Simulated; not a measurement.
# CH3Ge (doublet): correlated methods under varied settings at twist about Ge1–C2 = 150.0°

Aim: run CH3Ge (doublet) at one geometry under a spread of methods and options, and see what each costs and gives.

The runs use an electronic-structure code, Gaussian basis; the settings change from run to run.

16 further runs of the same task are left out: 1 for a mislabelled method, 14 that didn't finish, 1 set aside as unsound or not needed.

## Step 1: The system

The geometry derives from a PBE0/def2-TZVP stationary point (not a proven minimum). One half is turned about the bond named; the halves are rigid. No spin-orbit coupling is included. The filled d shell of Ge may be among the frozen orbitals whatever the setting's name suggests; the logs give the count.

5 atoms, charge 0, spin multiplicity 2.

Atoms are counted from 1 here; the program's logs count them from 0.

Bond lengths: Ge1–C2 1.750 Å, Ge1–H3 1.529 Å, Ge1–H4 1.522 Å, C2–H5 1.077 Å. Angles: C2–Ge1–H3 123.1°, C2–Ge1–H4 120.6°, H3–Ge1–H4 116.3°, Ge1–C2–H5 152.0°.

## Step 2: HF/cc-pVDZ

in.yaml reads:

```yaml
crystal:
  periodic: [false, false, false]
  atoms:
    - {symbol: Ge, position_ang: [-0.002903, 0.020041, 0.251615]}
    - {symbol: C, position_ang: [-0.002903, -0.081855, -1.495872]}
    - {symbol: H, position_ang: [-0.002903, 1.347095, 1.010375]}
    - {symbol: H, position_ang: [-0.002903, -1.242217, 1.101708]}
    - {symbol: H, position_ang: [0.249575, -0.573814, -2.420438]}
basis:
  gaussian: {orbitals: cc-pVDZ, point_charges: [{charge: 0.50, position_ang: [3.701, -0.069, 0.347]}]}
magnetization: {spin_polarized: true, initial_magnetization: 1}
hamiltonian: {xc: hf}
output: {orbitals: {seedname: orbitals}}
```

Started as:

```bash
$ dft run in.yaml --threads 1 --pin off --events-out ev --progress --plain --max-ram 2393MiB
```

Output:

```text
Functional definition: HF
  name "HF"
  cite "Fock, Z. Phys. 61, 126 (1930) doi:10.1007/BF01340294"
  parent pbe
  exchange = exact_x
  correlation = 0
590 factors; integrals over basis functions are off by at most 1.0e-3 eV
mean field evaluation 1: about -57545.0588 eV, gradient 1.5e1 eV
mean field evaluation 2: about -57545.0609 eV, gradient 1.5e1 eV
mean field evaluation 4: about -57546.8725 eV, gradient 2.3e0 eV
mean field evaluation 8: about -57546.9205 eV, gradient 8.3e-1 eV
mean field evaluation 16: about -57547.3712 eV, gradient 2.6e-5 eV
mean field evaluation 32: about -57546.7792 eV, gradient 7.6e-1 eV
mean field -57547.37121880 eV, -2114.8268852818 hartree, gradient 2.6e-5 eV, S^2 1.313286; 2 other end points of the search recorded, 0 dependent functions left out
reference -57547.37121880 eV, -2114.8268852818 hartree; 21, 20 occupied and 35, 36 virtual orbitals, 590 factors
Total energy: -57547.37121880 eV, -2114.8268852818 hartree
```

It took 1.4 s on 1 thread of Arm Neoverse V1, shared host.

From the report: ⟨S²⟩ of the determinant 1.313 (pure doublet: 0.75). The determinant is far from a pure spin state, so its energy mixes those of several spin states (harmless only where they are near-degenerate, as at dissociation).

## Step 3: MP2 on UHF/def2-mTZVP

Changes to in.yaml since step 2:

```diff
@@ -9,5 +9,5 @@
 basis:
-  gaussian: {orbitals: cc-pVDZ, point_charges: [{charge: 0.50, position_ang: [3.701, -0.069, 0.347]}]}
+  gaussian: {orbitals: def2-mTZVP}
 magnetization: {spin_polarized: true, initial_magnetization: 1}
-hamiltonian: {xc: hf}
-output: {orbitals: {seedname: orbitals}}
+correlation: {method: mp2, electrons: outside_noble_gas}
+scf: {lower_state_search: light}
```

Launched as before.

Output:

```text
Functional definition: HF
  name "HF"
  cite "Fock, Z. Phys. 61, 126 (1930) doi:10.1007/BF01340294"
  parent pbe
  exchange = exact_x
  correlation = 0
622 factors; integrals over basis functions are off by at most 1.1e-3 eV
mean field evaluation 1: about -57545.2840 eV, gradient 1.8e1 eV
mean field evaluation 2: about -57545.2849 eV, gradient 1.8e1 eV
mean field evaluation 4: about -57547.7047 eV, gradient 2.7e0 eV
mean field evaluation 8: about -57547.8683 eV, gradient 1.0e0 eV
mean field evaluation 16: about -57548.2058 eV, gradient 3.1e-6 eV
mean field evaluation 32: about -57546.2611 eV, gradient 6.9e0 eV
mean field -57548.20584772 eV, -2114.8575573289 hartree, gradient 2.0e-6 eV, S^2 1.307005; 4 other end points of the search recorded, 0 dependent functions left out
15 core orbitals not correlated: weight in the atoms' cores, before any rotation towards them, 0.998 or more for the frozen orbitals, at most 0.002 for the correlated occupied ones
reference -57548.20584772 eV, -2114.8575573289 hartree; 6, 5 occupied and 43, 44 virtual orbitals, 622 factors
second order -4.57559540 eV of doubles, -0.00000000 eV of singles
Total energy: -57552.78144313 eV, -2115.0257073586 hartree
```

It took 2.4 s on 1 thread of Arm Neoverse V1, shared host.

From the report: ⟨S²⟩ of the determinant 1.307 (pure doublet: 0.75). The determinant is far from a pure spin state, so its energy mixes those of several spin states (harmless only where they are near-degenerate, as at dissociation).

## Step 4: BCCD on UHF/cc-pVDZ

Changes to in.yaml since step 3:

```diff
@@ -9,5 +9,5 @@
 basis:
-  gaussian: {orbitals: def2-mTZVP}
+  gaussian: {orbitals: cc-pVDZ}
 magnetization: {spin_polarized: true, initial_magnetization: 1}
-correlation: {method: mp2, electrons: outside_noble_gas}
-scf: {lower_state_search: light}
+correlation: {method: bccd, electrons: outside_noble_gas}
+scf: {lower_state_search: off}
```

The command is unchanged.

Output, cut to the lines that bear on the results:

```text
Functional definition: HF
  name "HF"
  cite "Fock, Z. Phys. 61, 126 (1930) doi:10.1007/BF01340294"
  parent pbe
[...]
590 factors; integrals over basis functions are off by at most 1.0e-3 eV
[...]
mean field -57547.29777181 eV, -2114.8241861545 hartree, gradient 1.6e-6 eV, S^2 1.299620; 0 other end points of the search recorded, 0 dependent functions left out
15 core orbitals not correlated: weight in the atoms' cores, before any rotation towards them, 0.998 or more for the frozen orbitals, at most 0.001 for the correlated occupied ones
reference -57547.29777181 eV, -2114.8241861545 hartree; 6, 5 occupied and 35, 36 virtual orbitals, 590 factors
second order -4.90144408 eV of doubles, -0.00000000 eV of singles
cycle   1  -5.63965060 eV  change   -7.4e-1 eV  update   8.6e-2
[...]
cycle  16  -6.18495375 eV  change   -2.1e-6 eV  update   1.2e-5
Total energy: -57553.48272556 eV, -2115.0514790125 hartree
Checks for a lower state left out: stability, starts, cluster_reference, orbital_swaps, neighbouring_geometries, increment
```

Wall time 2 s (1 thread of Arm Neoverse V1, shared host).

From the report: ⟨S²⟩ of the determinant 1.300 (pure doublet: 0.75); correlation -6.1850 eV; largest double amplitude 0.12. The determinant is far from a pure spin state, so its energy mixes those of several spin states (harmless only where they are near-degenerate, as at dissociation).

## Step 5: CASSCF(1,2)/cc-pVDZ

Changes to in.yaml since step 4:

```diff
@@ -10,4 +10,4 @@
   gaussian: {orbitals: cc-pVDZ}
-magnetization: {spin_polarized: true, initial_magnetization: 1}
-correlation: {method: bccd, electrons: outside_noble_gas}
-scf: {lower_state_search: off}
+magnetization: {spin_polarized: false, initial_magnetization: 1}
+correlation: {active_space: {window: {electrons: 1, orbitals: 2}}}
+output: {forces: true}
```

Same command.

Output, cut to the lines that bear on the results:

```text
Functional definition: HF
  name "HF"
  cite "Fock, Z. Phys. 61, 126 (1930) doi:10.1007/BF01340294"
  parent pbe
[...]
590 factors; integrals over basis functions are off by at most 1.0e-3 eV
[...]
mean field -57546.76332480 eV, -2114.8045455891 hartree, gradient 2.1e-6 eV, S^2 0.750000; 3 other end points of the search recorded, 0 dependent functions left out
reference -57546.76332480 eV, -2114.8045455891 hartree; 21, 20 occupied and 35, 36 virtual orbitals, 590 factors
state -57546.76332480 eV, -2114.8045455891 hartree
[...]
Total energy: -57546.76332480 eV, -2114.8045455891 hartree
Atom 0 at    -0.002903     0.020041     0.251615 Å, force     0.251646    -0.100796    -0.174405 eV/Å
Atom 1 at    -0.002903    -0.081855    -1.495872 Å, force     0.316134     0.335599     0.160199 eV/Å
Atom 2 at    -0.002903     1.347095     1.010375 Å, force    -0.199411    -0.155582    -0.151016 eV/Å
Atom 3 at    -0.002903    -1.242217     1.101708 Å, force    -0.077156     0.025790     0.130362 eV/Å
Atom 4 at     0.249575    -0.573814    -2.420438 Å, force    -0.291213    -0.105012     0.034862 eV/Å
Dipole moment:     0.047152    -0.038886     0.231731 e Å
```

It took 2.4 s on 1 thread of Arm Neoverse V1, shared host.

From the report: 2 determinants; active occupations 1.00, 0.00. With so small a space the active step adds no correlation: the energy is the mean field's.

## Step 6: CCSD(T) on ROHF/cc-pVDZ

Changes to in.yaml since step 5:

```diff
@@ -11,3 +11,3 @@
 magnetization: {spin_polarized: false, initial_magnetization: 1}
-correlation: {active_space: {window: {electrons: 1, orbitals: 2}}}
-output: {forces: true}
+correlation: {method: ccsd_t, electrons: outside_noble_gas}
+accuracy: high
```

Same command.

Output, cut to the lines that bear on the results:

```text
Functional definition: HF
  name "HF"
  cite "Fock, Z. Phys. 61, 126 (1930) doi:10.1007/BF01340294"
  parent pbe
[...]
1202 factors; integrals over basis functions are off by at most 4.4e-9 eV
[...]
mean field -57546.76349528 eV, -2114.8045518544 hartree, gradient 1.8e-8 eV, S^2 0.750000; 5 other end points of the search recorded, 0 dependent functions left out
[...]
determinant -57546.76349528 eV, -2114.8045518544 hartree, with singles and doubles -57553.49157119 eV, -2115.0518040834 hartree
determinant -57545.31543566 eV, -2114.7513366447 hartree, with singles and doubles -57551.70964828 eV, -2114.9863196244 hartree
determinant -57543.59246560 eV, -2114.6880186628 hartree, with singles and doubles -57549.88445588 eV, -2114.9192450409 hartree
determinant -57546.69717616 eV, -2114.8021146715 hartree, with singles and doubles -57553.48619030 eV, -2115.0516063393 hartree
determinant -57546.69717616 eV, -2114.8021146715 hartree, with singles and doubles -57553.48888992 eV, -2115.0517055485 hartree
determinant -57546.76349528 eV, -2114.8045518544 hartree, with singles and doubles -57553.49384819 eV, -2115.0518877615 hartree
unrestricted determinant -57547.29794371 eV, -2114.8241924718 hartree, S^2 1.2996
15 core orbitals not correlated: weight in the atoms' cores, before any rotation towards them, 0.999 or more for the frozen orbitals, at most 0.001 for the correlated occupied ones
reference -57546.76349528 eV, -2114.8045518544 hartree; 6, 5 occupied and 35, 36 virtual orbitals, 1202 factors
second order -5.68293331 eV of doubles, -0.06567059 eV of singles
cycle   1  -6.73035329 eV  change   -3.8e-7 eV  update   2.4e-6
[...]
cycle  18  -6.73035256 eV  change  -6.2e-10 eV  update   1.0e-9
perturbative correction -0.25055631 eV, -0.0092077747 hartree
Total energy: -57553.74440416 eV, -2115.0610955236 hartree
```

Run time: 20 s. Hardware: 1 thread of Arm Neoverse V1, shared host.

From the report: correlation -6.9809 eV; T1 0.030; largest double amplitude 0.15.

## Step 7: NEVPT2(1,10)/cc-pVDZ

Changes to in.yaml since step 6:

```diff
@@ -11,3 +11,2 @@
 magnetization: {spin_polarized: false, initial_magnetization: 1}
-correlation: {method: ccsd_t, electrons: outside_noble_gas}
-accuracy: high
+correlation: {method: sc_nevpt2, electrons: outside_noble_gas, active_space: {window: {electrons: 1, orbitals: 10}, states: [{multiplicity: 2, weights: [1, 1, 1]}], root: 1}}
```

Launched as before.

Output, cut to the lines that bear on the results:

```text
Functional definition: HF
  name "HF"
  cite "Fock, Z. Phys. 61, 126 (1930) doi:10.1007/BF01340294"
  parent pbe
[...]
1085 factors; integrals over basis functions are off by at most 2.2e-7 eV
[...]
mean field -57546.76349512 eV, -2114.8045518483 hartree, gradient 2.3e-6 eV, S^2 0.750000; 3 other end points of the search recorded, 0 dependent functions left out
reference -57546.76349512 eV, -2114.8045518483 hartree; 21, 20 occupied and 35, 36 virtual orbitals, 1085 factors
state -57546.12063690 eV, -2114.7809272446 hartree
state -57543.38873671 eV, -2114.6805317642 hartree
state -57540.38014365 eV, -2114.5699680087 hartree
state -57546.12063690 eV, -2114.7809272446 hartree; corrected -57552.51211200 eV, -2115.0158096221 hartree
state -57543.38873671 eV, -2114.6805317642 hartree; corrected -57548.72578005 eV, -2114.8766644894 hartree
state -57540.38014365 eV, -2114.5699680087 hartree; corrected -57546.16795299 eV, -2114.7826660788 hartree
WARN: 7 active orbitals are nearly empty or full. The corrections depend on them more than the energy does, and are more stable in an active space without them
Total energy: -57548.72578005 eV, -2114.8766644894 hartree
```

Wall time 4.7 s (1 thread of Arm Neoverse V1, shared host).

From the report: 10 determinants; active occupations (of the averaged states) 0.33, 0.33, 0.33, 0.00, 0.00, 0.00, 0.00, 0.00, 0.00, 0.00. The report marks this result as in doubt.

## Step 8: BCCD(T) on UHF/def2-SVP

in.yaml reads:

```yaml
crystal:
  periodic: [false, false, false]
  atoms:
    - {symbol: Ge, position_ang: [-0.002903, 0.020041, 0.251615]}
    - {symbol: C, position_ang: [-0.002903, -0.081855, -1.495872]}
    - {symbol: H, position_ang: [-0.002903, 1.347095, 1.010375]}
    - {symbol: H, position_ang: [-0.002903, -1.242217, 1.101708]}
    - {symbol: H, position_ang: [0.249575, -0.573814, -2.420438]}
basis:
  gaussian: {orbitals: def2-SVP}
magnetization: {spin_polarized: true, initial_magnetization: 1}
correlation: {method: bccd_t, electrons: outside_noble_gas}
```

Launched as before.

Output, cut to the lines that bear on the results:

```text
Functional definition: HF
  name "HF"
  cite "Fock, Z. Phys. 61, 126 (1930) doi:10.1007/BF01340294"
  parent pbe
[...]
619 factors; integrals over basis functions are off by at most 1.1e-3 eV
[...]
mean field -57540.14902513 eV, -2114.5614745598 hartree, gradient 2.1e-6 eV, S^2 1.304051; 6 other end points of the search recorded, 0 dependent functions left out
determinant -57540.14902513 eV, -2114.5614745598 hartree, with singles and doubles -57546.27025282 eV, -2114.7864255282 hartree
determinant -57538.22679340 eV, -2114.4908338465 hartree, with singles and doubles -57544.48822474 eV, -2114.7209372042 hartree
determinant -57537.80661660 eV, -2114.4753926341 hartree, with singles and doubles -57543.46570071 eV, -2114.6833601390 hartree
15 core orbitals not correlated: weight in the atoms' cores, before any rotation towards them, 0.998 or more for the frozen orbitals, at most 0.001 for the correlated occupied ones
reference -57540.14902513 eV, -2114.5614745598 hartree; 6, 5 occupied and 40, 41 virtual orbitals, 619 factors
second order -4.88455156 eV of doubles, -0.00000000 eV of singles
cycle   1  -6.14482057 eV  change   -2.4e-2 eV  update   4.2e-2
[...]
cycle  14  -6.13385549 eV  change    2.2e-6 eV  update   1.0e-5
perturbative correction -0.26394201 eV, -0.0096996900 hartree
Total energy: -57546.54682263 eV, -2114.7965892813 hartree
```

Wall time 12 s (1 thread of Arm Neoverse V1, shared host).

From the report: ⟨S²⟩ of the determinant 1.304 (pure doublet: 0.75); correlation -6.3978 eV; largest double amplitude 0.13. The determinant is far from a pure spin state, so its energy mixes those of several spin states (harmless only where they are near-degenerate, as at dissociation).

## Step 9: NEVPT4(SD)(5,8)/STO-3G

Changes to in.yaml since step 8:

```diff
@@ -9,4 +9,5 @@
 basis:
-  gaussian: {orbitals: def2-SVP}
-magnetization: {spin_polarized: true, initial_magnetization: 1}
-correlation: {method: bccd_t, electrons: outside_noble_gas}
+  gaussian: {orbitals: STO-3G}
+magnetization: {spin_polarized: false, initial_magnetization: 1}
+hamiltonian: {pseudopotentials: {relativity: none}}
+correlation: {method: fic_nevpt4_sd, electrons: outside_noble_gas, active_space: {window: {electrons: 5, orbitals: 8}}}
```

The command is unchanged.

Output, cut to the lines that bear on the results:

```text
Functional definition: HF
  name "HF"
  cite "Fock, Z. Phys. 61, 126 (1930) doi:10.1007/BF01340294"
  parent pbe
[...]
283 factors; integrals over basis functions are off by at most 3.2e-5 eV
[...]
mean field -56891.81263655 eV, -2090.7355517375 hartree, gradient 8.0e-6 eV, S^2 0.750000; 0 other end points of the search recorded, 0 dependent functions left out
reference -56891.81263655 eV, -2090.7355517375 hartree; 21, 20 occupied and 5, 6 virtual orbitals, 283 factors
state -56894.10720557 eV, -2090.8198755938 hartree
state -56894.10720557 eV, -2090.8198755938 hartree; corrected -56895.62879888 eV, -2090.8757931165 hartree
state -56893.83177238 eV, -2090.8097536106 hartree
state -56893.83177238 eV, -2090.8097536106 hartree; corrected -56895.65544613 eV, -2090.8767723849 hartree
state -56893.83177238 eV, -2090.8097536106 hartree; corrected -56895.65544613 eV, -2090.8767723849 hartree
the orbitals are reached from a further start. From the first start the search ends at -56894.10686230 eV, -2090.8198629789 hartree
WARN: the results are in doubt because another end's mean lies 0.275 eV lower, and its corrected mean 0.027 eV higher
Total energy: -56895.65544613 eV, -2090.8767723849 hartree
In doubt: another end's mean lies 0.275 eV lower, and its corrected mean 0.027 eV higher
```

Wall time 6.5 s (1 thread of Arm Neoverse V1, shared host).

From the report: 1,568 determinants; active occupations 1.97, 1.79, 1.00, 0.21, 0.02, 0.00, 0.00, 0.00. The program marks this result as in doubt; its last lines say why.

## Step 10: BCCD on UHF/cc-pVDZ

in.yaml reads:

```yaml
crystal:
  periodic: [false, false, false]
  atoms:
    - {symbol: Ge, position_ang: [-0.002903, 0.020041, 0.251615]}
    - {symbol: C, position_ang: [-0.002903, -0.081855, -1.495872]}
    - {symbol: H, position_ang: [-0.002903, 1.347095, 1.010375]}
    - {symbol: H, position_ang: [-0.002903, -1.242217, 1.101708]}
    - {symbol: H, position_ang: [0.249575, -0.573814, -2.420438]}
basis:
  gaussian: {orbitals: cc-pVDZ, point_charges: [{charge: 0.50, position_ang: [2.836, 0.375, -0.926]}]}
magnetization: {spin_polarized: true, initial_magnetization: 1}
correlation: {method: bccd, electrons: outside_noble_gas, diis_vectors: 2}
scf: {omitted_lower_state_checks: [cluster_reference]}
output: {forces: true}
```

Same command.

Output, cut to the lines that bear on the results:

```text
Functional definition: HF
  name "HF"
  cite "Fock, Z. Phys. 61, 126 (1930) doi:10.1007/BF01340294"
  parent pbe
[...]
590 factors; integrals over basis functions are off by at most 1.0e-3 eV
[...]
mean field -57547.51783715 eV, -2114.8322734067 hartree, gradient 2.8e-6 eV, S^2 1.259056; 3 other end points of the search recorded, 0 dependent functions left out
15 core orbitals not correlated: weight in the atoms' cores, before any rotation towards them, 0.998 or more for the frozen orbitals, at most 0.002 for the correlated occupied ones
reference -57547.51783715 eV, -2114.8322734067 hartree; 6, 5 occupied and 35, 36 virtual orbitals, 590 factors
second order -4.93103857 eV of doubles, -0.00000000 eV of singles
cycle   1  -5.66510416 eV  change   -7.3e-1 eV  update   8.6e-2
[...]
cycle  24  -6.19923088 eV  change   -4.0e-8 eV  update   1.4e-6
[...]
Total energy: -57553.71706803 eV, -2115.0600909395 hartree
Atom 0 at    -0.002903     0.020041     0.251615 Å, force     0.196164     0.064200     1.137282 eV/Å
Atom 1 at    -0.002903    -0.081855    -1.495872 Å, force     0.469059     0.418644    -0.641552 eV/Å
Atom 2 at    -0.002903     1.347095     1.010375 Å, force    -0.165315     0.052317    -0.091249 eV/Å
Atom 3 at    -0.002903    -1.242217     1.101708 Å, force    -0.056621    -0.179029     0.162542 eV/Å
Atom 4 at     0.249575    -0.573814    -2.420438 Å, force    -0.183447    -0.321690    -0.546179 eV/Å
Dipole moment:    -0.151724    -0.075820     0.187954 e Å
Checks for a lower state left out: cluster_reference
```

It took 7 s on 1 thread of Arm Neoverse V1, shared host.

From the report: ⟨S²⟩ of the determinant 1.259 (pure doublet: 0.75); correlation -6.1992 eV; largest double amplitude 0.15. The determinant is far from a pure spin state, so its energy mixes those of several spin states (harmless only where they are near-degenerate, as at dissociation).

## Step 11: All runs side by side

Where basis and cores are those of an earlier RCCSDT(Q)/cc-pVDZ run (-57553.8020 eV), and the state is the same kind, the miss against it is given. † marks a result that the program doubts.

```
                                                level         correlated  functions  energy (eV)  from RCCSDT(Q) (meV)   time
                   HF/cc-pVDZ (beside a point charge)                            56  -57547.3712                        1.4 s
                                MP2 on UHF/def2-mTZVP  outside noble gas         64  -57552.7814                        2.4 s
                                  BCCD on UHF/cc-pVDZ  outside noble gas         56  -57553.4827                 319.3    2 s
                                  CASSCF(1,2)/cc-pVDZ                            56  -57546.7633                7038.7  2.4 s
                              CCSD(T) on ROHF/cc-pVDZ  outside noble gas         56  -57553.7444                  57.6   20 s
NEVPT2(1,10)/cc-pVDZ (excited root 1 of an average) †  outside noble gas         56  -57548.7258                        4.7 s
                              BCCD(T) on UHF/def2-SVP  outside noble gas         61  -57546.5468                         12 s
                             NEVPT4(SD)(5,8)/STO-3G †  outside noble gas         26  -56895.6554                        6.5 s
          BCCD on UHF/cc-pVDZ (beside a point charge)  outside noble gas         56  -57553.7171                          7 s
```

## Step 12: Results

| quantity | value |
| --- | --- |
| runs | 9 |
| quickest | HF/cc-pVDZ (beside a point charge), 1.4 s |
| slowest | CCSD(T) on ROHF/cc-pVDZ, 20 s |

Total energies in different bases, with other cores or another treatment of relativity can't be set against each other. CCSD(T) on ROHF/cc-pVDZ took 14 times as long as HF/cc-pVDZ (beside a point charge); the jobs differ in more than the method. Among the correlated runs with a miss given, it spans +58 to +319 meV. Hartree-Fock, CASSCF and CASCI lack dynamic correlation by design.
